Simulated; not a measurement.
**Cl on a YSi(010) slab cut from the Cmcm phase: a probe moved over the surface at fixed height**

How does the energy of Cl on a YSi(010) slab cut from the Cmcm phase (8 atoms of substrate and one adsorbate in a 1 × 1 cell) change over two coordinates at once? A grid of runs gives the map.

Computed with an electronic-structure code (DFT PBE+D3(BJ), scalar-relativistic, plane waves, PAW, unless a step's input says otherwise).

8 further runs of the same task are left out: 8 set aside as unsound or not needed.

## Step 1: The structure to begin with

The structure is orthorhombic, space group Cmcm (No. 63). The conventional cell has a = 4.234 Å, b = 10.438 Å, c = 3.800 Å, α = 90.00°, β = 90.00°, γ = 90.00°. Y (site symmetry m2m) is surrounded by 7 Si at 2.92 to 3.10 Å. Around Si (site symmetry m2m) lie 2 Si at 2.48 Å and 7 Y at 2.92 to 3.10 Å.

As a file:

```xyz
4
Lattice="2.1172 -5.2190 0.0000 2.1172 5.2190 0.0000 0.0000 0.0000 3.7995" Properties=species:S:1:pos:R:3 pbc="T T T"
Y     2.1172    3.7494    0.9499
Y     2.1172   -3.7494    2.8496
Si    2.1172    0.7964    0.9499
Si    2.1172   -0.7964    2.8496
```

It goes back to an entry of the Materials Project.

It is the result of an earlier relaxation at this level (volume 20.99 Å³/atom; gap on the mesh: none (metal)).

## Step 2: Plan of the scan

Atoms count from 1 in the order of the input.

Cl is moved over the surface cell at a fixed height above a rigid substrate; the origin of the map has the adsorbate above Y8; the height is held at 3.30 Å.

The axes are (1) position of Cl9 along the first surface vector, from above Y8: 6 values from 0.000 to 0.833, periodic; (2) position of Cl9 along the second surface vector, from above Y8: 6 values from 0.000 to 0.833, periodic.

Nothing else is relaxed. Points are written as (first, second).

The two vectors of the plane (Å): (3.800, 0.000, 0.000); (0.000, 4.234, 0.000).

Below, 8 of the grid's runs; all are launched alike.

## Step 3: Point (0/6, 0/6) of the map's two axes

The cell repeats along c, and a dipole correction in the vacuum removes the field between the copies.

Input file input.yaml:

```yaml
crystal:
  lattice:
    - [3.7995284511, 0.0, 0.0]
    - [0.0, 4.2343520178, 0.0]
    - [0.0, 0.0, 25.4128124231]
  atoms:
    - { symbol: "Y", position: [0.75, 0.5, 0.1574009178] }
    - { symbol: Si, position: [0.25, 0.0, 0.1838906567] }
    - { symbol: Si, position: [0.75, 0.0, 0.246569769] }
    - { symbol: "Y", position: [0.25, 0.5, 0.2730595079] }
    - { symbol: "Y", position: [0.75, 0.0, 0.363499076] }
    - { symbol: Si, position: [0.25, 0.5, 0.3896689336] }
    - { symbol: Si, position: [0.75, 0.5, 0.4528363677] }
    - { symbol: "Y", position: [0.25, 0.0, 0.4766419482] }
    - { symbol: Cl, position: [0.25, 0.0, 0.6064977054] }
basis:
  ecutwfc: 420
kpoints:
  mp_grid: { grid: [7, 6, 1] }
hamiltonian:
  xc: pbe
  dispersion: d3bj
scf:
  occupations: { method: gaussian, width: 0.1 }
output:
  forces: true
  eigenvalues: true
efield:
  axis: 3
  dipole_correction: true
  ramp_width: 0.04
```

Launch:

```
$ dft run input.yaml --threads 1 --pin off --max-ram 3072MiB --backend cpu --events-out ev --progress --plain --runs-dir out
```

Standard output (excerpt; [...] marks lines left out):

```text
Warning: RAYON_NUM_THREADS=1 ignored (pool sized by the plan → 1); use --threads N
[...]
Pseudopotentials: kind: paw
Pseudopotential: Y, paw, valence charge 11, recommended cutoff 420 eV (normal), Y.paw
Pseudopotential: Si, paw, valence charge 4, recommended cutoff 420 eV (normal), Si.paw
Pseudopotential: Cl, paw, valence charge 7, recommended cutoff 420 eV (normal), Cl.paw
Functional definition: PBE
[...]
Crystal: 9 atoms, lattice volume = 408.855 Å³
Basis set: ecut = 420 eV, 8011 PW (Γ), exchange–correlation on 54×60×360 points (8 copies of the dense FFT grid, shifted against one another)
Bands: 43, of which v1, the nominal top of the filled ones, is band 34 counted from 1 (33 counted from 0)
Symmetry: 4 space group operations
Space group: Pmm2 (ITA 25), of the structure as read, at distance tolerance 7.4e-5 Å
k-points: 16 of 42
[...]
SCF iter   1: F=—  HF=-19026.361117 eV  |F-HF|=—  |Δ(HF+E_count)|=         —  Δρ=2.85e-2  dr2=5.60e1  ethr=1.77e-3  p=-0.553 e·Å  D=-2.45e-1 V/Å  ΔV_dip=6.22 eV  dr2_dipole=3.52e1  V_vac-E_F(+/−)=8.72/2.50 eV  ⟨swp⟩=11.1  Hψ=3872  notcnv=0
[...]
SCF iter  17: F=-19025.661052 eV  HF=-19025.661052 eV  |F-HF|=1.72e-8  |Δ(HF+E_count)|=   1.04e-7  Δρ=6.77e-7  dr2=1.09e-8  ethr=1.49e-10  p=-0.525 e·Å  D=-2.33e-1 V/Å  ΔV_dip=5.91 eV  dr2_dipole=7.70e-9  V_vac-E_F(+/−)=8.35/2.43 eV  ⟨swp⟩=19.7  Hψ=3688  notcnv=0
WARN: efield: at this solve's end the planar-averaged density reaches 1.99e-5 e/Å³ inside the ramp window [0.8226, 0.9413] (bound 1e-5 e/Å³); the window's nearer edge stands 5.49 Å from this solve's nearest atom along the axis. Its work functions, free energy, forces, stress, dipole, [...]
SCF converged after 17 iterations
Free energy (F): -19025.661052 eV
[...]
E sigma→0 (E₀):  -19025.643173 eV
Entropy (-TS):   -0.035759 eV (-3.973 meV/atom)
Fermi energy:    1.706729 eV
Dipole field:    D = -0.232487 V/Å  (p = -0.525298 e·Å, saw-weighted, corrected)
Work function:   Φ+ = 8.3442 eV   Φ− = 2.4358 eV
Levels:          The Fermi level and band energies are counted from a zero that moves with the ramp; work functions are not
Vacuum region:   at the solve's end the planar-averaged density reaches 1.99e-5 e/Å³ inside the ramp window [0.8226, 0.9413] (bound 1e-5 e/Å³)
[...]
--- Forces (eV/Å), atoms counted from 1 ---
  atom   1  Y      0.00000000     0.00000000     0.29624084
  atom   2  Si    -0.00000000     0.00000000    -0.12582095
  atom   3  Si    -0.00000000     0.00000000    -0.01786148
  atom   4  Y     -0.00000000     0.00000000    -0.20558442
  atom   5  Y     -0.00000000     0.00000000    -0.35415996
  atom   6  Si    -0.00000000     0.00000000    -0.00113623
  atom   7  Si    -0.00000000     0.00000000    -0.55320779
  atom   8  Y      0.00000000     0.00000000     2.74499405
[...]
--- Band table (eV; the first three rows and the last of 16) ---
[...]
```

It took 33 s on 1 thread of Arm Neoverse V2, shared host; peak memory 0.58 GiB.

This gives work function 8.34 eV (top face), 2.44 eV (bottom face); dipole along +c -0.525 e·Å per cell.

## Step 4: Grid point (0/6, 2/6) of the map's two axes

input.yaml, as its differences from that of step 3:

```diff
@@ -14,3 +14,3 @@
     - { symbol: "Y", position: [0.25, 0.0, 0.4766419482] }
-    - { symbol: Cl, position: [0.25, 0.0, 0.6064977054] }
+    - { symbol: Cl, position: [0.25, 0.3333333333, 0.6064977054] }
 basis:
```

Launch:

```
$ dft run input.yaml --threads 1 --pin off --max-ram 3072MiB --backend cpu --events-out ev --progress --plain --runs-dir out
```

Standard output (excerpt; [...] marks lines left out):

```text
[...]
SCF converged after 10 iterations
Free energy (F): -19025.394945 eV
[...]
E sigma→0 (E₀):  -19025.375944 eV
Entropy (-TS):   -0.038002 eV (-4.222 meV/atom)
Fermi energy:    1.729951 eV
Dipole field:    D = -0.232482 V/Å  (p = -0.525287 e·Å, saw-weighted, corrected)
Work function:   Φ+ = 8.3486 eV   Φ− = 2.4403 eV
Levels:          The Fermi level and band energies are counted from a zero that moves with the ramp; work functions are not
Vacuum region:   at the solve's end the planar-averaged density reaches 2.00e-5 e/Å³ inside the ramp window [0.8226, 0.9413] (bound 1e-5 e/Å³)
[...]
--- Forces (eV/Å), atoms counted from 1 ---
  atom   1  Y      0.00000000    -0.00109575     0.29806088
  atom   2  Si    -0.00000000     0.00000128    -0.12132452
  atom   3  Si    -0.00000000    -0.00049716    -0.02122927
  atom   4  Y     -0.00000000    -0.00001086    -0.21052083
  atom   5  Y     -0.00000000     0.00385373    -0.36246850
  atom   6  Si     0.00000000    -0.00972604     0.03012295
  atom   7  Si    -0.00000000     0.00925873    -0.50369529
  atom   8  Y      0.00000000     0.24594083     2.34663930
[...]
--- Band table (eV; the first three rows and the last of 16) ---
[...]
```

Wall time 24 s (1 thread of Arm Neoverse V2, shared host); peak memory 0.58 GiB.

Read from this run: work function 8.35 eV (top face), 2.44 eV (bottom face); dipole along +c -0.525 e·Å per cell.

## Step 5: Point (2/6, 2/6) of the map's two axes

input.yaml, as its differences from that of step 4:

```diff
@@ -14,3 +14,3 @@
     - { symbol: "Y", position: [0.25, 0.0, 0.4766419482] }
-    - { symbol: Cl, position: [0.25, 0.3333333333, 0.6064977054] }
+    - { symbol: Cl, position: [0.5833333333, 0.3333333333, 0.6064977054] }
 basis:
```

Launch:

```
$ dft run input.yaml --threads 1 --pin off --max-ram 3072MiB --backend cpu --events-out ev --progress --plain --runs-dir out
```

Standard output (excerpt; [...] marks lines left out):

```text
[...]
SCF converged after 10 iterations
Free energy (F): -19025.263954 eV
[...]
E sigma→0 (E₀):  -19025.246394 eV
Entropy (-TS):   -0.035119 eV (-3.902 meV/atom)
Fermi energy:    1.739712 eV
Dipole field:    D = -0.232857 V/Å  (p = -0.526135 e·Å, saw-weighted, corrected)
Work function:   Φ+ = 8.3471 eV   Φ− = 2.4293 eV
Levels:          The Fermi level and band energies are counted from a zero that moves with the ramp; work functions are not
Vacuum region:   at the solve's end the planar-averaged density reaches 1.93e-5 e/Å³ inside the ramp window [0.8226, 0.9413] (bound 1e-5 e/Å³)
[...]
--- Forces (eV/Å), atoms counted from 1 ---
  atom   1  Y     -0.00263260    -0.00103716     0.29864380
  atom   2  Si     0.00020923     0.00005114    -0.12308437
  atom   3  Si    -0.00148831    -0.00045776    -0.02230729
  atom   4  Y      0.01118648    -0.00096022    -0.24115022
  atom   5  Y      0.01680200     0.01435757    -0.29356043
  atom   6  Si    -0.01184458     0.00450210    -0.00515255
  atom   7  Si     0.03561246     0.01344545    -0.47626543
  atom   8  Y      0.08367376     0.20027262     2.13149885
[...]
--- Band table (eV; the first three rows and the last of 22) ---
[...]
```

Wall time 34 s (1 thread of Arm Neoverse V2, shared host); peak memory 0.64 GiB.

This gives work function 8.35 eV (top face), 2.43 eV (bottom face); dipole along +c -0.526 e·Å per cell.

## Step 6: Point (0/6, 1/6) of the map's two axes

input.yaml, as its differences from that of step 5:

```diff
@@ -14,3 +14,3 @@
     - { symbol: "Y", position: [0.25, 0.0, 0.4766419482] }
-    - { symbol: Cl, position: [0.5833333333, 0.3333333333, 0.6064977054] }
+    - { symbol: Cl, position: [0.25, 0.1666666667, 0.6064977054] }
 basis:
```

Launch:

```
$ dft run input.yaml --threads 1 --pin off --max-ram 3072MiB --backend cpu --events-out ev --progress --plain --runs-dir out
```

Standard output (excerpt; [...] marks lines left out):

```text
Warning: RAYON_NUM_THREADS=1 ignored (pool sized by the plan → 1); use --threads N
[...]
[... 5 set-up lines as earlier in the session ...]
[...]
Crystal: 9 atoms, lattice volume = 408.855 Å³
Basis set: ecut = 420 eV, 8011 PW (Γ), exchange–correlation on 54×60×360 points (8 copies of the dense FFT grid, shifted against one another)
Bands: 43, of which v1, the nominal top of the filled ones, is band 34 counted from 1 (33 counted from 0)
Symmetry: 2 space group operations
Space group: Pm (ITA 6), of the structure as read, at distance tolerance 7.4e-5 Å
k-points: 16 of 42 (time reversal used)
[...]
WARN: efield: at this solve's end the planar-averaged density reaches 2.00e-5 e/Å³ inside the ramp window [0.8226, 0.9413] (bound 1e-5 e/Å³); the window's nearer edge stands 5.49 Å from this solve's nearest atom along the axis. Its work functions, free energy, forces, stress, dipole, [...]
SCF converged after 10 iterations
Free energy (F): -19025.577386 eV
[...]
E sigma→0 (E₀):  -19025.558903 eV
Entropy (-TS):   -0.036964 eV (-4.107 meV/atom)
Fermi energy:    1.718944 eV
Dipole field:    D = -0.232042 V/Å  (p = -0.524294 e·Å, saw-weighted, corrected)
Work function:   Φ+ = 8.3358 eV   Φ− = 2.4387 eV
Levels:          The Fermi level and band energies are counted from a zero that moves with the ramp; work functions are not
Vacuum region:   at the solve's end the planar-averaged density reaches 2.00e-5 e/Å³ inside the ramp window [0.8226, 0.9413] (bound 1e-5 e/Å³)
[...]
--- Forces (eV/Å), atoms counted from 1 ---
  atom   1  Y      0.00000000    -0.00114955     0.29796127
  atom   2  Si    -0.00000000     0.00084523    -0.12464454
  atom   3  Si    -0.00000000    -0.00152064    -0.01819621
  atom   4  Y     -0.00000000     0.00083512    -0.20612291
  atom   5  Y     -0.00000000     0.00323776    -0.35606829
  atom   6  Si     0.00000000    -0.00730820     0.00826774
  atom   7  Si    -0.00000000     0.00657794    -0.53854753
  atom   8  Y      0.00000000     0.21996717     2.62265857
[...]
--- Band table (eV; the first three rows and the last of 16) ---
[...]
```

It took 24 s on 1 thread of Arm Neoverse V2, shared host; peak memory 0.58 GiB.

From the log: work function 8.34 eV (top face), 2.44 eV (bottom face); dipole along +c -0.524 e·Å per cell.

(Continued in part 2 of 2.)
